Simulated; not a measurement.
# BSe: a trial structure relaxed

The task: take a trial cell of BSe to zero force and stress.

Computed with an electronic-structure code (DFT PBE, scalar-relativistic, plane waves, PAW, unless a step's input says otherwise).

## (1) The structure to begin with

It takes space group F-43m (No. 216, cubic). Conventional cell: a = 4.884 Å, b = 4.884 Å, c = 4.884 Å, α = 90.00°, β = 90.00°, γ = 90.00°. Around B (site symmetry -43m) lie 4 Se at 2.11 Å. Around Se (site symmetry -43m) lie 4 B at 2.11 Å.

Coordinates:

```
B Se
1.0
     0.00000    2.44194    2.44194
     2.44194    0.00000    2.44194
     2.44194    2.44194    0.00000
B Se
1 1
Direct
  0.25000 0.25000 0.25000
  0.00000 0.00000 0.00000
```

A structure generator made this guess: species swapped into a database cell of SiC (F-43m, No. 216), with B on the Si sites and Se on the C sites. Lengths come from tabulated atomic sizes and are only a guess.

## (2) The guess as it stands, on a coarse mesh

File input.yaml:

```yaml
crystal:
  lattice:
    - [0.0, 2.44193546, 2.44193546]
    - [2.44193546, 0.0, 2.44193546]
    - [2.44193546, 2.44193546, 0.0]
  atoms:
    - { symbol: B, position: [0.25, 0.25, 0.25] }
    - { symbol: Se, position: [0.0, 0.0, 0.0] }
basis:
  ecutwfc: 420
kpoints:
  mp_grid: { grid: [6, 6, 6] }
hamiltonian:
  xc: pbe
scf:
  occupations: { method: gaussian, width: 0.1 }
  lower_state_search: "off"
output:
  forces: true
  stress: true
  eigenvalues: true
```

Command:

```sh
$ dft run input.yaml --threads 1 --pin off --max-ram 2560MiB --backend cpu --events-out ev --progress --plain --runs-dir out
```

Log (excerpt; [...] marks lines left out):

```text
Warning: RAYON_NUM_THREADS=1 ignored (pool sized by the plan → 1); use --threads N
[...]
Pseudopotentials: kind: paw
Pseudopotential: B, paw, valence charge 3, recommended cutoff 420 eV (normal), B.paw
Pseudopotential: Se, paw, valence charge 16, recommended cutoff 420 eV (normal), Se.paw
Functional definition: PBE
[...]
Crystal: 2 atoms, lattice volume = 29.123 Å³
Basis set: ecut = 420 eV, 537 PW (Γ), exchange–correlation on 48×48×48 points (8 copies of the dense FFT grid, shifted against one another)
Bands: 14, of which v1, the nominal top of the filled ones, is band 10 counted from 1 (9 counted from 0)
Symmetry: 24 space group operations
Space group: F-43m (ITA 216), of the structure as read, at distance tolerance 3.1e-5 Å
k-points: 16 of 216 (time reversal used)
[...]
SCF iter   1: F=—  HF=-5623.220994 eV  |F-HF|=—  |Δ(HF+E_count)|=         —  Δρ=5.12e-3  dr2=1.08e-2  ethr=1.77e-3  ⟨swp⟩=5.1  Hψ=1257  notcnv=0
[...]
SCF iter   6: F=-5623.218699 eV  HF=-5623.218699 eV  |F-HF|=4.71e-9  |Δ(HF+E_count)|=   5.25e-8  Δρ=4.34e-6  dr2=7.61e-9  ethr=2.34e-10  ⟨swp⟩=4.8  Hψ=779  notcnv=0
[...]
SCF converged after 6 iterations
Free energy (F): -5623.218699 eV
[...]
E sigma→0 (E₀):  -5623.214688 eV
Entropy (-TS):   -0.008023 eV (-4.011 meV/atom)
Fermi energy:    12.127606 eV
[...]
--- Forces (eV/Å), atoms counted from 1 ---
  atom   1  B      0.00000000     0.00000000     0.00000000
  atom   2  Se    -0.00000000     0.00000000    -0.00000000
[...]
--- Stress (GPa, compression-positive) ---
        3.382504       0.000000       0.000000
        0.000000       3.382504       0.000000
       -0.000000       0.000000       3.382504
  P = ⅓ Tr σ = 3.3825 GPa (33.825 kbar)
--- Band table (eV; the first three rows and the last of 16) ---
  k-point 0: bands = ["-38.5084", "-38.5084", "-38.5084", "-38.5018", "-38.5018", "-6.4981", "8.5723", "8.5723", "8.5723", "11.8293", "12.4047", "12.4047", "12.4047", "18.9641"]
[...]
```

Wall time 1.1 s (1 thread of Arm Neoverse V2, shared host); peak memory 0.26 GiB.

Read-out: pressure 3.4 GPa, largest force 0.00 eV/Å, gap on this mesh none (metal). The coarse relaxation is skipped.

## (3) Final relaxation

input.yaml: that of step 2 with these lines changed.

```diff
@@ -11,3 +11,3 @@
 kpoints:
-  mp_grid: { grid: [6, 6, 6] }
+  mp_grid: { grid: [20, 20, 20] }
 hamiltonian:
@@ -16,3 +16,2 @@
   occupations: { method: gaussian, width: 0.1 }
-  lower_state_search: "off"
 output:
@@ -21 +20,10 @@
   eigenvalues: true
+  write_density: true
+  write_potential: true
+  elf: true
+  volumetric_format: npy
+relax:
+  adjacent_minimum: "off"
+  f_tol: 0.01
+  max_steps: 80
+  cell: { stress_tol: 0.05 }
```

Command:

```sh
$ dft run input.yaml --threads 1 --pin off --max-ram 2560MiB --backend cpu --events-out ev --progress --plain --runs-dir out
```

Log:

```text
Warning: RAYON_NUM_THREADS=1 ignored (pool sized by the plan → 1); use --threads N
Engine: dft, aarch64-unknown-linux-gnu
[... 4 set-up lines as earlier in the session ...]
  parameter kappa = 0.804
  parameter beta = 0.06672455060314922
  exchange = pbe_x(kappa = kappa, mu = beta*pi^2/3)
  correlation = pbe_c(beta = beta)
Crystal: 2 atoms, lattice volume = 29.123 Å³
Basis set: ecut = 420 eV, 537 PW (Γ), exchange–correlation on 48×48×48 points (8 copies of the dense FFT grid, shifted against one another)
Bands: 14, of which v1, the nominal top of the filled ones, is band 10 counted from 1 (9 counted from 0)
[... 2 set-up lines as earlier in the session ...]
k-points: 256 of 8000 (time reversal used)
Non-local potential: B, projectors of the file, l = 0: 2, l = 1: 2, l = 2: 1
Non-local potential: Se, projectors of the file, l = 0: 2, l = 1: 2, l = 2: 3, l = 3: 1
PAW form: soft (Blöchl's): semilocal exchange-correlation on the pseudo side does not see the compensation charge
PAW one-centre angular grid: B, 110 points (default); XC on 64 Gauss nodes
PAW one-centre angular grid: Se, 590 points (default); XC on 64 Gauss nodes
Initial density: superposition of atomic densities (neutral atoms: chi_scale 0, normalization atom), corrected by the library's trained network
Initial wavefunctions: pseudopotential atomic-orbital guess
Functional: x = pbe(κ = 0.804, μ = 0.2195149727645171), c = pbe(β = 0.06672455060314922)
SCF iter   1: F=—  HF=-5623.124143 eV  |F-HF|=—  |Δ(HF+E_count)|=         —  Δρ=4.97e-3  dr2=1.02e-2  ethr=1.77e-3  ⟨swp⟩=5.1  Hψ=20293  notcnv=0
preconditioner: auto → none  [metal: Δε(μ)=0.004 eV  Ē_g=12.832 eV  σ=0.100 eV  W_gap=0.02  n_scr=8 (ndim 8)  ℏωp=20.6 eV  f_vac=0.000  D(μ)=1.91/eV (n_scr^D=14)  sad-step TF]
SCF iter   2: F=—  HF=-5623.123131 eV  |F-HF|=—  |Δ(HF+E_count)|=   1.01e-3  Δρ=3.67e-3  dr2=6.13e-3  ethr=5.39e-5  ⟨swp⟩=1.0  Hψ=5632  notcnv=0
SCF iter   3: F=—  HF=-5623.122133 eV  |F-HF|=—  |Δ(HF+E_count)|=   9.99e-4  Δρ=8.91e-4  dr2=3.64e-4  ethr=3.23e-5  ⟨swp⟩=2.3  Hψ=4389  notcnv=0
SCF iter   4: F=—  HF=-5623.122133 eV  |F-HF|=—  |Δ(HF+E_count)|=   1.74e-7  Δρ=2.04e-4  dr2=2.03e-5  ethr=1.91e-6  ⟨swp⟩=2.3  Hψ=5856  notcnv=0
SCF iter   5: F=—  HF=-5623.122114 eV  |F-HF|=—  |Δ(HF+E_count)|=   1.84e-5  Δρ=5.52e-5  dr2=4.64e-7  ethr=1.07e-7  ⟨swp⟩=2.0  Hψ=6016  notcnv=0
SCF iter   6: F=-5623.122115 eV  HF=-5623.122115 eV  |F-HF|=2.52e-8  |Δ(HF+E_count)|=   7.82e-7  Δρ=8.93e-6  dr2=2.54e-8  ethr=5.26e-10  ⟨swp⟩=9.2  Hψ=27411  notcnv=0
SCF 1 converged in 6 iterations: F = -5623.122115 eV  dr2 = 2.54e-8
  Residual-converged pass: ⟨swp⟩=1.0  Hψ=4608  notcnv=0  max |occ|·‖R‖ = 7.0e-9 eV (tolerance 1.0e-8 eV)  dr2=2.54e-8  dr2_onsite=1.46e-8  max |Δocc| = 2.4e-10
relax step   1: F+E_penalty+E_count = -5623.12211506 eV  Δ(F+E_penalty+E_count) = +0.000e0 eV  max|allowed force component| = 3.701e-16 eV/Å  Δτ_max = 0.0000 Å  P = +3.985 GPa  Ω = 29.123 Å³  (6 SCF iters, dr2 threshold 1.00e-7 eV, accepted)
Crystal: 2 atoms, lattice volume = 29.871 Å³
Basis set: ecut = 420 eV, 561 PW (Γ), exchange–correlation on 48×48×48 points (8 copies of the dense FFT grid, shifted against one another)
Initial density: handed on by an earlier stage of this run
Initial wavefunctions: those handed on with the density
iter 1 solved again at ethr=1.78e-5 eV; its pass at ethr=3.10e-3 eV (dr2=3.37e-3 eV) is discarded
SCF iter   1: F=—  HF=-5623.137029 eV  |F-HF|=—  |Δ(HF+E_count)|=         —  Δρ=2.84e-3  dr2=3.34e-3  ethr=1.78e-5  ⟨swp⟩=1.1  Hψ=22533  notcnv=0
preconditioner: auto → none  [metal: Δε(μ)=0.003 eV  Ē_g=12.683 eV  σ=0.100 eV  W_gap=0.02  n_scr=8 (ndim 8)  ℏωp=20.4 eV  f_vac=0.000  D(μ)=1.95/eV (n_scr^D=14)]
SCF iter   2: F=—  HF=-5623.136175 eV  |F-HF|=—  |Δ(HF+E_count)|=   8.54e-4  Δρ=1.20e-3  dr2=5.90e-4  ethr=1.76e-5  ⟨swp⟩=1.0  Hψ=3589  notcnv=0
SCF iter   3: F=—  HF=-5623.135993 eV  |F-HF|=—  |Δ(HF+E_count)|=   1.81e-4  Δρ=7.92e-5  dr2=9.23e-7  ethr=3.10e-6  ⟨swp⟩=2.0  Hψ=4304  notcnv=0
SCF iter   4: F=—  HF=-5623.135995 eV  |F-HF|=—  |Δ(HF+E_count)|=   1.35e-6  Δρ=6.77e-6  dr2=1.25e-8  ethr=4.86e-9  ⟨swp⟩=2.4  Hψ=5561  notcnv=0
iter 5 did not close the SCF: its close was put off for the readings that it lacked (scf_convergence_deferred on its scf_iter line)
SCF iter   5: F=-5623.135995 eV  HF=-5623.135995 eV  |F-HF|=3.07e-9  |Δ(HF+E_count)|=   2.50e-8  Δρ=2.20e-6  dr2=1.44e-9  ethr=6.59e-11  ⟨swp⟩=2.0  Hψ=6083  notcnv=0
SCF iter   6: F=-5623.135995 eV  HF=-5623.135995 eV  |F-HF|=4.46e-11  |Δ(HF+E_count)|=  9.96e-10  Δρ=6.15e-7  dr2=6.98e-11  ethr=7.60e-12  ⟨swp⟩=4.1  Hψ=17912  notcnv=0
SCF 2 converged in 6 iterations: F = -5623.135995 eV  dr2 = 6.98e-11
relax step   2: F+E_penalty+E_count = -5623.13599478 eV  Δ(F+E_penalty+E_count) = -1.388e-2 eV  max|allowed force component| = 9.714e-17 eV/Å  Δτ_max = 0.0000 Å  P = +2.158 GPa  Ω = 29.871 Å³  energy of the carried Pulay correction = -3.718e-4 eV  (6 SCF iters, dr2 threshold 2.00e-7 eV, accepted)
Crystal: 2 atoms, lattice volume = 30.806 Å³
Basis set: ecut = 420 eV, 609 PW (Γ), exchange–correlation on 48×48×48 points (8 copies of the dense FFT grid, shifted against one another)
iter 1 solved again at ethr=2.62e-5 eV; its pass at ethr=3.10e-3 eV (dr2=4.99e-3 eV) is discarded
SCF iter   1: F=—  HF=-5623.143796 eV  |F-HF|=—  |Δ(HF+E_count)|=         —  Δρ=3.38e-3  dr2=4.98e-3  ethr=2.62e-5  ⟨swp⟩=1.9  Hψ=24775  notcnv=0
preconditioner: auto → none  [metal: Δε(μ)=0.004 eV  Ē_g=12.449 eV  σ=0.100 eV  W_gap=0.02  n_scr=8 (ndim 8)  ℏωp=20.1 eV  f_vac=0.000  D(μ)=1.93/eV (n_scr^D=14)]
SCF iter   2: F=—  HF=-5623.142545 eV  |F-HF|=—  |Δ(HF+E_count)|=   1.25e-3  Δρ=1.42e-3  dr2=8.69e-4  ethr=2.62e-5  ⟨swp⟩=1.0  Hψ=3591  notcnv=0
SCF iter   3: F=—  HF=-5623.142275 eV  |F-HF|=—  |Δ(HF+E_count)|=   2.70e-4  Δρ=1.03e-4  dr2=1.96e-6  ethr=4.57e-6  ⟨swp⟩=2.0  Hψ=4160  notcnv=0
SCF iter   4: F=—  HF=-5623.142277 eV  |F-HF|=—  |Δ(HF+E_count)|=   1.99e-6  Δρ=1.91e-5  dr2=1.26e-7  ethr=1.03e-8  ⟨swp⟩=2.0  Hψ=6092  notcnv=0
iter 5 did not close the SCF: its close was put off for the readings that it lacked (scf_convergence_deferred on its scf_iter line)
SCF iter   5: F=-5623.142277 eV  HF=-5623.142277 eV  |F-HF|=8.15e-10  |Δ(HF+E_count)|=   3.02e-7  Δρ=3.44e-6  dr2=1.54e-9  ethr=6.61e-10  ⟨swp⟩=2.0  Hψ=6063  notcnv=0
SCF iter   6: F=-5623.142277 eV  HF=-5623.142277 eV  |F-HF|=6.18e-11  |Δ(HF+E_count)|=  1.76e-10  Δρ=6.45e-7  dr2=4.83e-11  ethr=8.11e-12  ⟨swp⟩=4.9  Hψ=19388  notcnv=0
SCF 3 converged in 6 iterations: F = -5623.142277 eV  dr2 = 4.83e-11
relax step   3: F+E_penalty+E_count = -5623.14227675 eV  Δ(F+E_penalty+E_count) = -6.282e-3 eV  max|allowed force component| = 2.359e-16 eV/Å  Δτ_max = 0.0000 Å  P = +0.211 GPa  Ω = 30.806 Å³  energy of the carried Pulay correction = -8.230e-4 eV  (6 SCF iters, dr2 threshold 2.00e-7 eV, accepted)
Crystal: 2 atoms, lattice volume = 30.916 Å³
iter 1 solved again at ethr=3.42e-7 eV; its pass at ethr=3.10e-3 eV (dr2=6.50e-5 eV) is discarded
SCF iter   1: F=—  HF=-5623.142319 eV  |F-HF|=—  |Δ(HF+E_count)|=         —  Δρ=3.81e-4  dr2=6.31e-5  ethr=3.42e-7  ⟨swp⟩=2.0  Hψ=21728  notcnv=0
preconditioner: auto → none  [metal: Δε(μ)=0.005 eV  Ē_g=12.411 eV  σ=0.100 eV  W_gap=0.03  n_scr=8 (ndim 8)  ℏωp=20.0 eV  f_vac=0.000  D(μ)=1.92/eV (n_scr^D=14)]
SCF iter   2: F=—  HF=-5623.142303 eV  |F-HF|=—  |Δ(HF+E_count)|=   1.59e-5  Δρ=1.62e-4  dr2=1.13e-5  ethr=3.32e-7  ⟨swp⟩=1.0  Hψ=3593  notcnv=0
iter 3 did not close the SCF: its close was put off for the readings that it lacked (scf_convergence_deferred on its scf_iter line)
SCF iter   3: F=-5623.142299 eV  HF=-5623.142299 eV  |F-HF|=1.95e-8  |Δ(HF+E_count)|=   3.47e-6  Δρ=1.12e-5  dr2=2.13e-8  ethr=5.92e-8  ⟨swp⟩=2.0  Hψ=4187  notcnv=0
iter 4 did not close the SCF: its close was put off for the readings that it lacked (scf_convergence_deferred on its scf_iter line)
SCF iter   4: F=-5623.142299 eV  HF=-5623.142299 eV  |F-HF|=2.56e-9  |Δ(HF+E_count)|=   2.42e-8  Δρ=1.04e-6  dr2=3.44e-10  ethr=1.12e-10  ⟨swp⟩=2.0  Hψ=6092  notcnv=0
iter 5 did not close the SCF: its close was put off for the readings that it lacked (scf_convergence_deferred on its scf_iter line)
SCF iter   5: F=-5623.142299 eV  HF=-5623.142299 eV  |F-HF|=1.27e-11  |Δ(HF+E_count)|=   1.22e-9  Δρ=3.32e-7  dr2=2.91e-11  ethr=1.81e-12  ⟨swp⟩=2.0  Hψ=6088  notcnv=0
SCF iter   6: F=-5623.142299 eV  HF=-5623.142299 eV  |F-HF|=1.82e-12  |Δ(HF+E_count)|=  1.82e-12  Δρ=6.92e-8  dr2=5.43e-13  ethr=1.00e-12  ⟨swp⟩=4.2  Hψ=16258  notcnv=0
SCF 4 converged in 6 iterations: F = -5623.142299 eV  dr2 = 5.43e-13
relax step   4: F+E_penalty+E_count = -5623.14229932 eV  Δ(F+E_penalty+E_count) = -2.257e-5 eV  max|allowed force component| = 2.359e-16 eV/Å  Δτ_max = 0.0000 Å  P = +0.008 GPa  Ω = 30.916 Å³  energy of the carried Pulay correction = -8.750e-4 eV  (6 SCF iters, dr2 threshold 1.11e-7 eV, accepted)
Initial wavefunctions: pseudopotential atomic-orbital guess (no wavefunctions were taken with the density)
iter 1 solved again at ethr=1.44e-7 eV; its pass at ethr=3.10e-3 eV (dr2=2.73e-5 eV) is discarded
SCF iter   1: F=—  HF=-5623.140498 eV  |F-HF|=—  |Δ(HF+E_count)|=         —  Δρ=9.50e-4  dr2=6.75e-6  ethr=1.44e-7  ⟨swp⟩=2.2  Hψ=28362  notcnv=0
preconditioner: auto → none  [metal: Δε(μ)=0.005 eV  Ē_g=12.411 eV  σ=0.100 eV  W_gap=0.03  n_scr=8 (ndim 8)  ℏωp=20.0 eV  f_vac=0.000  D(μ)=1.93/eV (n_scr^D=14)]
SCF iter   2: F=—  HF=-5623.142636 eV  |F-HF|=—  |Δ(HF+E_count)|=   2.14e-3  Δρ=4.75e-4  dr2=1.55e-6  ethr=3.55e-8  ⟨swp⟩=2.0  Hψ=4635  notcnv=0
SCF iter   3: F=—  HF=-5623.143316 eV  |F-HF|=—  |Δ(HF+E_count)|=   6.80e-4  Δρ=5.66e-5  dr2=2.79e-8  ethr=8.18e-9  ⟨swp⟩=2.0  Hψ=4618  notcnv=0
SCF iter   4: F=—  HF=-5623.143325 eV  |F-HF|=—  |Δ(HF+E_count)|=   9.63e-6  Δρ=1.68e-6  dr2=2.08e-10  ethr=1.47e-10  ⟨swp⟩=2.8  Hψ=5895  notcnv=0
SCF iter   5: F=—  HF=-5623.143325 eV  |F-HF|=—  |Δ(HF+E_count)|=   4.42e-9  Δρ=5.81e-7  dr2=5.48e-11  ethr=1.09e-12  ⟨swp⟩=2.0  Hψ=6067  notcnv=0
SCF iter   6: F=-5623.143325 eV  HF=-5623.143325 eV  |F-HF|=3.64e-12  |Δ(HF+E_count)|=  3.04e-10  Δρ=8.17e-8  dr2=1.17e-12  ethr=1.00e-12  ⟨swp⟩=5.1  Hψ=13861  notcnv=0
SCF 5 converged in 6 iterations: F = -5623.143325 eV  dr2 = 1.17e-12
relax step   5: F+E_penalty+E_count = -5623.14332519 eV  Δ(F+E_penalty+E_count) = -1.026e-3 eV  max|allowed force component| = 3.007e-16 eV/Å  Δτ_max = 0.0000 Å  P = +0.035 GPa  Ω = 30.916 Å³  stress off target by 3.55e-2 GPa  SCF on the basis re-selected at this cell (its energy is not comparable with the rows above)  (6 SCF iters)
basis re-selected at this cell: Δ(F+E_penalty+E_count) = -1.026e-3 eV, ΔP = +0.028 GPa vs the last step (what re-selecting the basis moved, of the pressure what is left beyond the Pulay correction that the steps carried, after the strain that the cell walked since its last selection, with what the two solves' SCF thresholds leave and, on support functions, any second-order correction that the steps lacked; it is no measure of the basis error at this ecutwfc). This SCF's stress stands 3.55e-2 GPa from its target on what of the cell is left free (relax.cell.stress_tol is 5.00e-2 GPa) and its largest allowed force component is 3.01e-16 eV/Å (relax.f_tol is 1.00e-2 eV/Å): within both
SCF converged after 6 iterations
Free energy (F): -5623.143325 eV
Harris-Foulkes:  -5623.143325 eV  (|F-HF|=3.64e-12)
Internal energy: -5623.133700 eV  (E = F + TS)
E sigma→0 (E₀):  -5623.138513 eV
Entropy (-TS):   -0.009625 eV (-4.812 meV/atom)
Fermi energy:    11.178347 eV
--- Per-component energies (eV) ---
  E_band       = -367.718966
  E_kinetic    = 161.509799
  E_local      = -2394.188202  (includes V_loc(G=0)·N_el)
  E_nonlocal   = -580.519305
  E_hartree    = 1183.201574
  E_xc         = -134.623483
  E_vxc        = -134.196002  (∫ρ·V_xc dr)
  E_paw        = -1991.443150  (= ΣΔE_a)
  E_vpaw       = 213.272261  (= ΣTr[D̂ρ^β])
  E_aug_tail   = -0.000647  (compensation charges beyond the density's cutoff)
  E_ewald      = -1867.070286
  E_smearing   = -0.009625  (= −TS)
  E_closure    = -0.000000  (closes the sum)
  Σ components = -5623.143325   (vs F -5623.143325, Δ=0.00e0)
--- Forces (eV/Å), atoms counted from 1 ---
  atom   1  B      0.00000000    -0.00000000    -0.00000000
  atom   2  Se    -0.00000000     0.00000000     0.00000000
  max |Σ_I F_I| component: 3.61e-16 eV/Å
--- Stress (GPa, compression-positive) ---
        0.035486      -0.000000      -0.000000
       -0.000000       0.035486      -0.000000
       -0.000000       0.000000       0.035486
  P = ⅓ Tr σ = 0.0355 GPa (0.355 kbar)
--- Band table (eV; the first three rows and the last of 256) ---
  k-point 0: bands = ["-39.2721", "-39.2721", "-39.2721", "-39.2673", "-39.2673", "-6.8970", "7.7202", "7.7202", "7.7202", "10.3328", "11.5329", "11.5329", "11.5329", "17.8529"]
  k-point 1: bands = ["-39.2721", "-39.2721", "-39.2721", "-39.2673", "-39.2673", "-6.8655", "7.3041", "7.6650", "7.6650", "10.5619", "11.6114", "11.6114", "11.6750", "17.9740"]
  k-point 2: bands = ["-39.2720", "-39.2720", "-39.2720", "-39.2672", "-39.2672", "-6.7721", "6.4213", "7.5166", "7.5166", "10.7458", "11.8237", "11.8237", "12.2499", "18.3078"]
  k-point 255: bands = ["-39.2714", "-39.2710", "-39.2696", "-39.2675", "-39.2667", "-4.2707", "1.1188", "3.5260", "3.8984", "13.6499", "14.0499", "14.2443", "14.5464", "19.9374"]
--- Relaxed structure (4 steps of the walk, 4 accepted, 1 SCFs on fresh bases) ---
  F+E_penalty+E_count = -5623.14332519 eV   max|allowed force component| = 3.007e-16 eV/Å   (the final SCF, on the basis selected at the relaxed cell)
  cell:  # Å, volume = 30.9161 Å³
    - [-1.8475145109415362e-34, 2.4910647532659462, 2.4910647532659462]
    - [2.4910647532659462, -3.9998893415756e-33, 2.4910647532659462]
    - [2.4910647532659462, 2.4910647532659462, -4.948902394207889e-33]
  atoms:
    - { symbol: B, position: [0.25, 0.25, 0.25] }
    - { symbol: Se, position: [2.961695055027847e-34, -3.7175229192790592e-34, -3.8161091624422606e-34] }
```

Wall time 44 s (1 thread of Arm Neoverse V2, shared host); peak memory 0.42 GiB.

The steps of the relaxation:

```
step  E - E(step 1) (eV/cell)  largest force component (eV/Å)  pressure (GPa)  volume (Å³)
   1                   0.0000                          0.0000            3.99        29.12
   2                  -0.0139                          0.0000            2.16        29.87
   3                  -0.0202                          0.0000            0.21        30.81
   4                  -0.0202                          0.0000            0.01        30.92
   5                  -0.0212                          0.0000            0.04        30.92
```

Step 1 is the start. Step 5 repeats the geometry before it on a plane-wave basis chosen anew for that cell, so its energy need not be comparable with the rows above.

Lengths and angles in the start's conventional setting:

|  | before | after | change |
| --- | --- | --- | --- |
| a (Å) | 4.884 | 4.982 | +2.0 % |
| b (Å) | 4.884 | 4.982 | +2.0 % |
| c (Å) | 4.884 | 4.982 | +2.0 % |
| volume (Å³/atom) | 14.56 | 15.46 | +6.2 % |
| shortest distance (Å) | 2.115 | 2.157 | +2.0 % |
| space group (0.01 Å) | F-43m | F-43m | same |

The run keeps the 24 symmetry operations of the start, so it could not have lowered the symmetry.

The maps below are laid out on this run's own conventional cell (a, b, c = 4.982, 4.982, 4.982 Å).

Density in a lattice plane of the grid's cell (edges 4.98 and 4.98 Å, at 0.000 of the third edge), which holds Se.

Ten even steps from ' ' (0.04 e/Å³) to '@' (45.41 e/Å³):
```
++==..                                      ..==
....                                          ..
                                                
                                                
                                                
                                                
                                                
                      ......                    
                    ..==++==..                  
                    ::**@@**::                  
                    ..==++==..                  
                      ......                    
                                                
                                                
                                                
                                                
                                                
....                                          ..
++==..                                      ..==
@@**::                                      ::**
```
Columns run along the first of these edges and rows up along the second, over one cell in 24 and 20 even steps from the bottom left corner. Atoms in the plane (fractional): Se at (0.00, 0.00), Se at (0.50, 0.50).

ELF in the same plane.

Ten even steps from '0' (0.04) to '9' (0.75):
```
247998531000000013589974
789997521000000012579998
999986421110001112468999
888765332222222223356788
555443334455555443334455
222223356788888765332222
001112468999999986421110
000012579998789997521000
000013589974247998531000
000013589952125998531000
000013589974247998531000
000012579998789997521000
001112468999999986421110
222223356788888765332222
555443334455555443334455
888765332222222223356788
999986421110001112468999
789997521000000012579998
247998531000000013589974
125998531000000013589952
```
Columns run along the first of these edges and rows up along the second, over one cell in 24 and 20 even steps from the bottom left corner. Atoms in the plane (fractional): Se at (0.00, 0.00), Se at (0.50, 0.50).

Both are smooth fields of the valence electrons: close to the nuclei they are not physical.

Maxima of ELF outside the ion cores: 0.83 on the B–Se line, 0.8 Å from B.

(Continued in part 2 of 2.)
